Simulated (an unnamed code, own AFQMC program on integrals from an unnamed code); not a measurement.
# CHAlGa (doublet): quantum Monte Carlo beside coupled cluster at distance C2–Ga3 = 2.046 Å, cc-pVDZ

How near does AFQMC come to the top of the ladder for CHAlGa (doublet)?

Computed with the unnamed code, Gaussian basis, and an in-house AFQMC program on its integrals; all values are calculated. Level: cc-pVDZ, frozen cores.

The runs, in order: PBE (unrestricted); r2SCAN (unrestricted); PBE0 (unrestricted); B3LYP (unrestricted); wB97M-V (unrestricted); B2PLYP (unrestricted); CCSD(T) on UHF; CCSDT(Q) on UHF; Phaseless AFQMC, CISD trial on UHF.

### Step 1. The system

The geometry derives from a PBE0/def2-TZVP stationary point (not a proven minimum). One bond is set to the value named and the two fragments are kept rigid. No spin-orbit coupling is included. The filled d shell of Ga may be among the frozen orbitals whatever the setting's name suggests.

4 atoms, charge 0, spin multiplicity 2.

Atoms are counted from 1 here; the program's logs count them from 0.

Bond lengths: Al1–C2 1.865 Å, C2–Ga3 2.046 Å, C2–H4 1.098 Å. Angles: Al1–C2–Ga3 122.6°, Al1–C2–H4 121.7°, Ga3–C2–H4 115.7°.

### Step 2. PBE (unrestricted)

Input file in.yaml:

```yaml
crystal:
  periodic: [false, false, false]
  atoms:
    - {symbol: Al, position_ang: [0.000000, -0.185093, 2.367948]}
    - {symbol: C, position_ang: [0.000000, 0.794557, 0.781390]}
    - {symbol: Ga, position_ang: [0.000000, -0.092611, -1.062261]}
    - {symbol: H, position_ang: [0.000000, 1.893004, 0.781881]}
basis:
  gaussian: {orbitals: cc-pVDZ}
magnetization: {spin_polarized: true, initial_magnetization: 1}
hamiltonian: {xc: {name: PBE}}
output: {orbitals: {seedname: orbitals}}
```

Started as:

```
> dft run in.yaml --threads 1 --pin off --events-out ev --progress --plain --max-ram 1382MiB
```

What it wrote:

```text
Functional definition: PBE
  name "PBE"
  cite "Perdew, Burke & Ernzerhof, Phys. Rev. Lett. 77, 3865 (1996) doi:10.1103/PhysRevLett.77.3865"
  parent pbe
  parameter kappa = 0.804
  parameter beta = 0.06672455060314922
  exchange = pbe_x(kappa = kappa, mu = beta*pi^2/3)
  correlation = pbe_c(beta = beta)
869 factors; their error is unknown
mean field evaluation 1: about -59992.5538 eV, gradient 5.7e1 eV
mean field evaluation 2: about -59872.7848 eV, gradient 9.5e1 eV
mean field evaluation 4: about -59979.9517 eV, gradient 4.9e1 eV
mean field evaluation 8: about -60011.7557 eV, gradient 5.6e-1 eV
mean field evaluation 16: about -60011.7296 eV, gradient 2.2e-3 eV
mean field evaluation 32: about -60011.1889 eV, gradient 2.6e-1 eV
mean field evaluation 64: about -60007.3400 eV, gradient 1.9e0 eV
mean field -60011.72959311 eV, -2205.3903851354 hartree, gradient 1.1e-5 eV, S^2 0.759459; 9 other end points of the search recorded, 0 dependent functions left out
reference -60011.72962578 eV, -2205.3903863361 hartree; 26, 25 occupied and 38, 39 virtual orbitals, 869 factors
Total energy: -60011.72962578 eV, -2205.3903863361 hartree
```

It took 7.5 s on 1 thread of Intel Xeon Platinum 8488C (Sapphire Rapids), shared host.

From the report: ⟨S²⟩ of the determinant 0.759 (pure doublet: 0.75).

### Step 3. r2SCAN (unrestricted)

Edit in.yaml of step 2 so:

```diff
@@ -10,3 +10,2 @@
 magnetization: {spin_polarized: true, initial_magnetization: 1}
-hamiltonian: {xc: {name: PBE}}
-output: {orbitals: {seedname: orbitals}}
+hamiltonian: {xc: {name: r2SCAN}}
```

Launched as before.

What it wrote, shortened:

```text
Functional definition: r2SCAN
  name "r2SCAN"
  cite "Furness, Kaplan, Ning, Perdew & Sun, J. Phys. Chem. Lett. 11, 8208 (2020) doi:10.1021/acs.jpclett.0c02405"
  cite "Furness, Kaplan, Ning, Perdew & Sun, J. Phys. Chem. Lett. 11, 9248 (2020) doi:10.1021/acs.jpclett.0c03077"
  parent r2scan
[...]
869 factors; their error is unknown
[...]
mean field -60022.79251083 eV, -2205.7969398630 hartree, gradient 3.6e-6 eV, S^2 0.781153; 4 other end points of the search recorded, 0 dependent functions left out
reference -60022.79252505 eV, -2205.7969403856 hartree; 26, 25 occupied and 38, 39 virtual orbitals, 869 factors
Total energy: -60022.79252505 eV, -2205.7969403856 hartree
```

Run time: 11 s. Hardware: 1 thread of Intel Xeon Platinum 8488C (Sapphire Rapids), shared host.

From the report: ⟨S²⟩ of the determinant 0.781 (pure doublet: 0.75).

### Step 4. PBE0 (unrestricted)

Edit in.yaml of step 3 so:

```diff
@@ -10,2 +10,3 @@
 magnetization: {spin_polarized: true, initial_magnetization: 1}
-hamiltonian: {xc: {name: r2SCAN}}
+hamiltonian: {xc: {name: PBE0}}
+output: {orbitals: {seedname: orbitals}}
```

The command is unchanged.

What it wrote, shortened:

```text
Functional definition: PBE0
  name "PBE0"
  cite "Adamo & Barone, J. Chem. Phys. 110, 6158 (1999) doi:10.1063/1.478522"
  cite "Perdew, Burke & Ernzerhof, Phys. Rev. Lett. 77, 3865 (1996) doi:10.1103/PhysRevLett.77.3865"
  parent pbe
[...]
683 factors; integrals over basis functions are off by at most 8.0e-4 eV
[...]
mean field -60013.25932934 eV, -2205.4466019051 hartree, gradient 6.0e-6 eV, S^2 0.772212; 3 other end points of the search recorded, 0 dependent functions left out
reference -60013.25935392 eV, -2205.4466028083 hartree; 26, 25 occupied and 38, 39 virtual orbitals, 683 factors
Total energy: -60013.25935392 eV, -2205.4466028083 hartree
```

Wall time 4.3 s (1 thread of Intel Xeon Platinum 8488C (Sapphire Rapids), shared host).

From the report: ⟨S²⟩ of the determinant 0.772 (pure doublet: 0.75).

### Step 5. B3LYP (unrestricted)

Edit in.yaml of step 4 so:

```diff
@@ -10,3 +10,2 @@
 magnetization: {spin_polarized: true, initial_magnetization: 1}
-hamiltonian: {xc: {name: PBE0}}
-output: {orbitals: {seedname: orbitals}}
+hamiltonian: {xc: {name: B3LYP}}
```

Same command.

What it wrote, shortened:

```text
Functional definition: B3LYP
  name "B3LYP"
  cite "Stephens, Devlin, Chabalowski & Frisch, J. Phys. Chem. 98, 11623 (1994) doi:10.1021/j100096a001"
  cite "Becke, Phys. Rev. A 38, 3098 (1988) doi:10.1103/PhysRevA.38.3098"
  cite "Lee, Yang & Parr, Phys. Rev. B 37, 785 (1988) doi:10.1103/PhysRevB.37.785"
  cite "Vosko, Wilk & Nusair, Can. J. Phys. 58, 1200 (1980) doi:10.1139/p80-159"
[...]
683 factors; integrals over basis functions are off by at most 8.0e-4 eV
[...]
mean field -60026.64530517 eV, -2205.9385274433 hartree, gradient 3.1e-6 eV, S^2 0.763671; 4 other end points of the search recorded, 0 dependent functions left out
reference -60026.64551096 eV, -2205.9385350060 hartree; 26, 25 occupied and 38, 39 virtual orbitals, 683 factors
Total energy: -60026.64551096 eV, -2205.9385350060 hartree
```

It took 6.5 s on 1 thread of Intel Xeon Platinum 8488C (Sapphire Rapids), shared host.

From the report: ⟨S²⟩ of the determinant 0.764 (pure doublet: 0.75).

### Step 6. wB97M-V (unrestricted)

Edit in.yaml of step 5 so:

```diff
@@ -10,2 +10,3 @@
 magnetization: {spin_polarized: true, initial_magnetization: 1}
-hamiltonian: {xc: {name: B3LYP}}
+hamiltonian: {xc: {name: wB97M-V}}
+output: {orbitals: {seedname: orbitals}}
```

Same command.

What it wrote, shortened:

```text
Functional definition: wB97M-V
  name "wB97M-V"
  cite "Mardirossian & Head-Gordon, J. Chem. Phys. 144, 214110 (2016) doi:10.1063/1.4952647"
  cite "Becke, J. Chem. Phys. 107, 8554 (1997) doi:10.1063/1.475007"
  cite "Vydrov & Van Voorhis, J. Chem. Phys. 133, 244103 (2010) doi:10.1063/1.3521275"
  # Of w^i u^j: cxij and so on, Table III.
[...]
  gx(w, u) = 1 - cx + cx01*u + cx10*w
  gss(w, u) = css00 + css04*u^4 + css10*w + css20*w^2 + css43*w^4*u^3
  gos(w, u) = cos00 + cos10*w + (cos20 + cos21*u)*w^2 + (cos60 + cos61*u)*w^6
[...]
      + integral(e_c_pw_mod_opposite_spin*gos(b97_w_opposite, b97_u_opposite)) + vv10(b, c)
683 factors; integrals over basis functions are off by at most 8.0e-4 eV
207 factors; integrals over basis functions are off by at most 1.3e-5 eV
[...]
mean field -60020.88331109 eV, -2205.7267780665 hartree, gradient 7.8e-6 eV, S^2 0.766356; 3 other end points of the search recorded, 0 dependent functions left out
reference -60020.88334873 eV, -2205.7267794497 hartree; 26, 25 occupied and 38, 39 virtual orbitals, 683 factors
Total energy: -60020.88334873 eV, -2205.7267794497 hartree
```

Wall time 20 s (1 thread of Intel Xeon Platinum 8488C (Sapphire Rapids), shared host); peak memory 0.33 GiB.

From the report: ⟨S²⟩ of the determinant 0.766 (pure doublet: 0.75).

### Step 7. B2PLYP (unrestricted)

Edit in.yaml of step 6 so:

```diff
@@ -10,3 +10,3 @@
 magnetization: {spin_polarized: true, initial_magnetization: 1}
-hamiltonian: {xc: {name: wB97M-V}}
-output: {orbitals: {seedname: orbitals}}
+hamiltonian: {xc: {name: B2PLYP}}
+correlation: {electrons: outside_noble_gas}
```

The command is unchanged.

What it wrote, shortened:

```text
Functional definition: B2PLYP
  name "B2PLYP"
  cite "Grimme, J. Chem. Phys. 124, 034108 (2006) doi:10.1063/1.2148954"
  cite "Becke, Phys. Rev. A 38, 3098 (1988) doi:10.1103/PhysRevA.38.3098"
  cite "Lee, Yang & Parr, Phys. Rev. B 37, 785 (1988) doi:10.1103/PhysRevB.37.785"
[...]
683 factors; integrals over basis functions are off by at most 8.0e-4 eV
[...]
mean field -60006.77147867 eV, -2205.2081777904 hartree, gradient 9.9e-6 eV, S^2 0.825807; 11 other end points of the search recorded, 0 dependent functions left out
20 core orbitals not correlated: weight in the atoms' cores, before any rotation towards them, 0.994 or more for the frozen orbitals, at most 0.005 for the correlated occupied ones
reference -60006.77160832 eV, -2205.2081825551 hartree; 6, 5 occupied and 38, 39 virtual orbitals, 683 factors
second order -7.23910841 eV of doubles, -0.00000000 eV of singles
Total energy: -60008.72616759 eV, -2205.2800112834 hartree
```

It took 20 s on 1 thread of Intel Xeon Platinum 8488C (Sapphire Rapids), shared host; peak memory 0.25 GiB.

From the report: ⟨S²⟩ of the determinant 0.826 (pure doublet: 0.75).

### Step 8. CCSD(T) on UHF

Edit in.yaml of step 7 so:

```diff
@@ -10,3 +10,2 @@
 magnetization: {spin_polarized: true, initial_magnetization: 1}
-hamiltonian: {xc: {name: B2PLYP}}
-correlation: {electrons: outside_noble_gas}
+correlation: {method: ccsd_t, electrons: outside_noble_gas, hamiltonian_folder: ham}
```

Launched as before.

What it wrote, shortened:

```text
Functional definition: HF
  name "HF"
  cite "Fock, Z. Phys. 61, 126 (1930) doi:10.1007/BF01340294"
  parent pbe
[...]
683 factors; integrals over basis functions are off by at most 8.0e-4 eV
[...]
mean field -59960.47152623 eV, -2203.5066859216 hartree, gradient 5.0e-6 eV, S^2 0.981662; 28 other end points of the search recorded, 0 dependent functions left out
determinant -59960.47152623 eV, -2203.5066859216 hartree, with singles and doubles -59966.94184275 eV, -2203.7444656680 hartree
determinant -59960.45000642 eV, -2203.5058950831 hartree, with singles and doubles -59966.93045649 eV, -2203.7440472305 hartree
determinant -59960.44363831 eV, -2203.5056610594 hartree, with singles and doubles -59966.93093546 eV, -2203.7440648326 hartree
determinant -59960.44045831 eV, -2203.5055441966 hartree, with singles and doubles -59966.93772565 eV, -2203.7443143673 hartree
[...]
determinant -59960.45000642 eV, -2203.5058950831 hartree, with singles and doubles -59966.93623523 eV, -2203.7442595952 hartree
determinant -59960.44363831 eV, -2203.5056610594 hartree, with singles and doubles -59966.93641284 eV, -2203.7442661227 hartree
determinant -59960.44045831 eV, -2203.5055441966 hartree, with singles and doubles -59966.93819630 eV, -2203.7443316635 hartree
determinant -59960.05261856 eV, -2203.4912913488 hartree, with singles and doubles -59966.97984594 eV, -2203.7458622595 hartree
20 core orbitals not correlated: weight in the atoms' cores, before any rotation towards them, 0.997 or more for the frozen orbitals, at most 0.003 for the correlated occupied ones
reference -59960.05261856 eV, -2203.4912913488 hartree; 6, 5 occupied and 38, 39 virtual orbitals, 683 factors
second order -5.93643135 eV of doubles, -0.00000000 eV of singles
cycle   1  -6.92722694 eV  change    4.4e-7 eV  update   3.9e-6
perturbative correction -0.37405258 eV, -0.0137461787 hartree
Total energy: -59967.35389808 eV, -2203.7596084220 hartree
```

Wall time 48 s (1 thread of Intel Xeon Platinum 8488C (Sapphire Rapids), shared host).

From the report: ⟨S²⟩ of the determinant 0.956 (pure doublet: 0.75); correlation -7.3013 eV; T1 0.052; largest double amplitude 0.08.

This run also writes the integrals to the folder ham.

### Step 9. CCSDT(Q) on UHF

Edit in.yaml of step 8 so:

```diff
@@ -10,2 +10,2 @@
 magnetization: {spin_polarized: true, initial_magnetization: 1}
-correlation: {method: ccsd_t, electrons: outside_noble_gas, hamiltonian_folder: ham}
+correlation: {method: ccsdt_q, electrons: outside_noble_gas}
```

Launched as before.

What it wrote, shortened:

```text
Functional definition: HF
  name "HF"
  cite "Fock, Z. Phys. 61, 126 (1930) doi:10.1007/BF01340294"
  parent pbe
[...]
1256 factors; integrals over basis functions are off by at most 2.1e-7 eV
[...]
mean field -59960.47164525 eV, -2203.5066902956 hartree, gradient 5.3e-6 eV, S^2 0.981667; 28 other end points of the search recorded, 0 dependent functions left out
determinant -59960.47164525 eV, -2203.5066902956 hartree, with singles and doubles -59966.94197446 eV, -2203.7444705082 hartree
determinant -59960.45012508 eV, -2203.5058994438 hartree, with singles and doubles -59966.93058683 eV, -2203.7440520205 hartree
determinant -59960.44375673 eV, -2203.5056654112 hartree, with singles and doubles -59966.93106667 eV, -2203.7440696545 hartree
determinant -59960.44057596 eV, -2203.5055485200 hartree, with singles and doubles -59966.93785776 eV, -2203.7443192224 hartree
[...]
determinant -59960.44375673 eV, -2203.5056654112 hartree, with singles and doubles -59966.93654493 eV, -2203.7442709766 hartree
determinant -59960.44057596 eV, -2203.5055485200 hartree, with singles and doubles -59966.93832851 eV, -2203.7443365219 hartree
determinant -59960.05273482 eV, -2203.4912956213 hartree, with singles and doubles -59966.97996954 eV, -2203.7458668018 hartree
20 core orbitals not correlated: weight in the atoms' cores, before any rotation towards them, 0.997 or more for the frozen orbitals, at most 0.003 for the correlated occupied ones
reference -59960.05273482 eV, -2203.4912956213 hartree; 6, 5 occupied and 38, 39 virtual orbitals, 1256 factors
second order -5.93645397 eV of doubles, -0.00000000 eV of singles
cycle   1  -6.37175640 eV  change   -4.4e-1 eV  update   1.3e-1
[...]
cycle  26  -7.35777846 eV  change   -1.1e-6 eV  update   1.2e-6
perturbative correction -0.04674779 eV, -0.0017179495 hartree
Total energy: -59967.45726107 eV, -2203.7634069418 hartree
```

Wall time 1.7 min (1 thread of Intel Xeon Platinum 8488C (Sapphire Rapids), shared host); peak memory 0.51 GiB.

From the report: ⟨S²⟩ of the determinant 0.956 (pure doublet: 0.75); correlation -7.4045 eV; T1 0.058; largest double amplitude 0.10.

### Step 10. Phaseless AFQMC, CISD trial on UHF

It reads the integrals that the CCSD(T) run on this determinant wrote.

Started as:

```
> afqmc ham --method phaseless --trial cisd --walkers 60 --populations 1 --least-time 40 --time-step 0.005 --steps-per-block 50 --equilibration-blocks 28 --max-blocks 300 --target-error 0.0004 --factor-cut 1e-05 --start spin_pure --seed 7508 --release-times 0.24,0.51,0.99,1.62,2.4 --release-step 0.03 --release-every 4 --taylor-order 6
```

What it wrote:

```text
orbitals 44  electrons 6 5  factors 354 of 683
reference energy -2203.49129135 Eh
CCSD correlation -0.25457094 Eh in 17 cycles, weight of the determinant in the CISD state 0.7804
energy of the start -2203.732600 Eh
 block  time / (1/Eh)  mean weight  energy / Eh
     1     0.250  1.0023  -2203.735675
     2     0.500  0.9987  -2203.740451
     3     0.750  0.9980  -2203.749095
     4     1.000  1.0010  -2203.748285
     5     1.250  1.0012  -2203.752109
     6     1.500  1.0012  -2203.746177
     7     1.750  1.0016  -2203.753384
     8     2.000  1.0010  -2203.751963
     9     2.250  1.0009  -2203.761142
    10     2.500  1.0015  -2203.760836
    17     4.250  0.9978  -2203.752011
    25     6.250  1.0016  -2203.761703
    33     8.250  1.0004  -2203.764528
    41    10.250  1.0011  -2203.757612
    49    12.250  1.0002  -2203.760517
    57    14.250  0.9985  -2203.758673
    65    16.250  1.0009  -2203.750337
    73    18.250  1.0003  -2203.760833
    81    20.250  1.0039  -2203.780910
    89    22.250  0.9991  -2203.752470
    97    24.250  1.0003  -2203.755459
   105    26.250  0.9989  -2203.756885
   113    28.250  1.0015  -2203.761187
   121    30.250  1.0003  -2203.752911
   129    32.250  0.9999  -2203.758474
   137    34.250  1.0000  -2203.765955
   145    36.250  1.0002  -2203.761312
   153    38.250  1.0019  -2203.760124
   161    40.250  0.9962  -2203.758724
   169    42.250  1.0008  -2203.775049
   177    44.250  0.9986  -2203.752440
   185    46.250  1.0017  -2203.769930
   193    48.250  1.0007  -2203.755402
   201    50.250  1.0009  -2203.748778
   209    52.250  1.0012  -2203.764214
   217    54.250  0.9985  -2203.757230
   225    56.250  1.0009  -2203.756275
   233    58.250  0.9998  -2203.768063
   241    60.250  1.0003  -2203.754150
   249    62.250  0.9988  -2203.767011
   257    64.250  0.9996  -2203.773812
   265    66.250  1.0005  -2203.757227
   273    68.250  1.0005  -2203.757117
   281    70.250  0.9993  -2203.759433
   289    72.250  1.0015  -2203.780293
   297    74.250  0.9997  -2203.759561
   305    76.250  0.9994  -2203.747030
   313    78.250  1.0032  -2203.751396
   321    80.250  1.0025  -2203.764144
blocks merged  error / Eh  count
     1  0.000486  300
     2  0.000624  150
     4  0.000776  75
     8  0.000993  37
    16  0.001180  18
    32  0.001364  9
released: time / (1/Eh)  energy / Eh  error  mean overlap
  0.24  -2203.762921  0.001288  0.9883
  0.51  -2203.763550  0.000979  0.9863
  0.99  -2203.762325  0.000722  0.9928
  1.62  -2203.764144  0.001051  0.9679
  2.40  -2203.763932  0.001132  0.9488
energy -2203.761253 +/- 0.001180 Eh
```

Energy -59967.3986 ± 0.0321 eV. Caveats: constraint bias not in the error; error above the target.

### Step 11. AFQMC on the ladder

On the UHF determinant, counted from CCSDT(Q) (a yardstick, not exact):

```csv
level,energy (eV),from CCSDT(Q) (meV),statistical error (meV)
HF,-59960.0526,+7404.6,
MP2,-59965.9890,+1468.2,
CCSD,-59966.9798,+477.4,
CCSD(T),-59967.3539,+103.4,
CCSDT(Q),-59967.4573,0.0,
"Phaseless AFQMC, CISD trial, step 0.005, 60 walkers",-59967.3986,+58.6,32.1
```

The functionals' totals stand on their own zeros and serve differences with other points: PBE -60011.730 eV; r2SCAN -60022.793 eV; PBE0 -60013.259 eV; B3LYP -60026.646 eV; wB97M-V -60020.883 eV; B2PLYP -60008.726 eV.

### Step 12. Summary of results

| quantity | value |
| --- | --- |
| CCSD(T) on UHF from CCSDT(Q) | +103.4 meV |
| Phaseless AFQMC, CISD trial on UHF from CCSDT(Q) | +58.6 ± 32.1 meV |

**Reading.** On UHF the phaseless walk with the CISD trial lies +58.6 meV from CCSDT(Q), within three error bars. Error bars are statistical and leave out the constraint, the time step and what remains of the start.
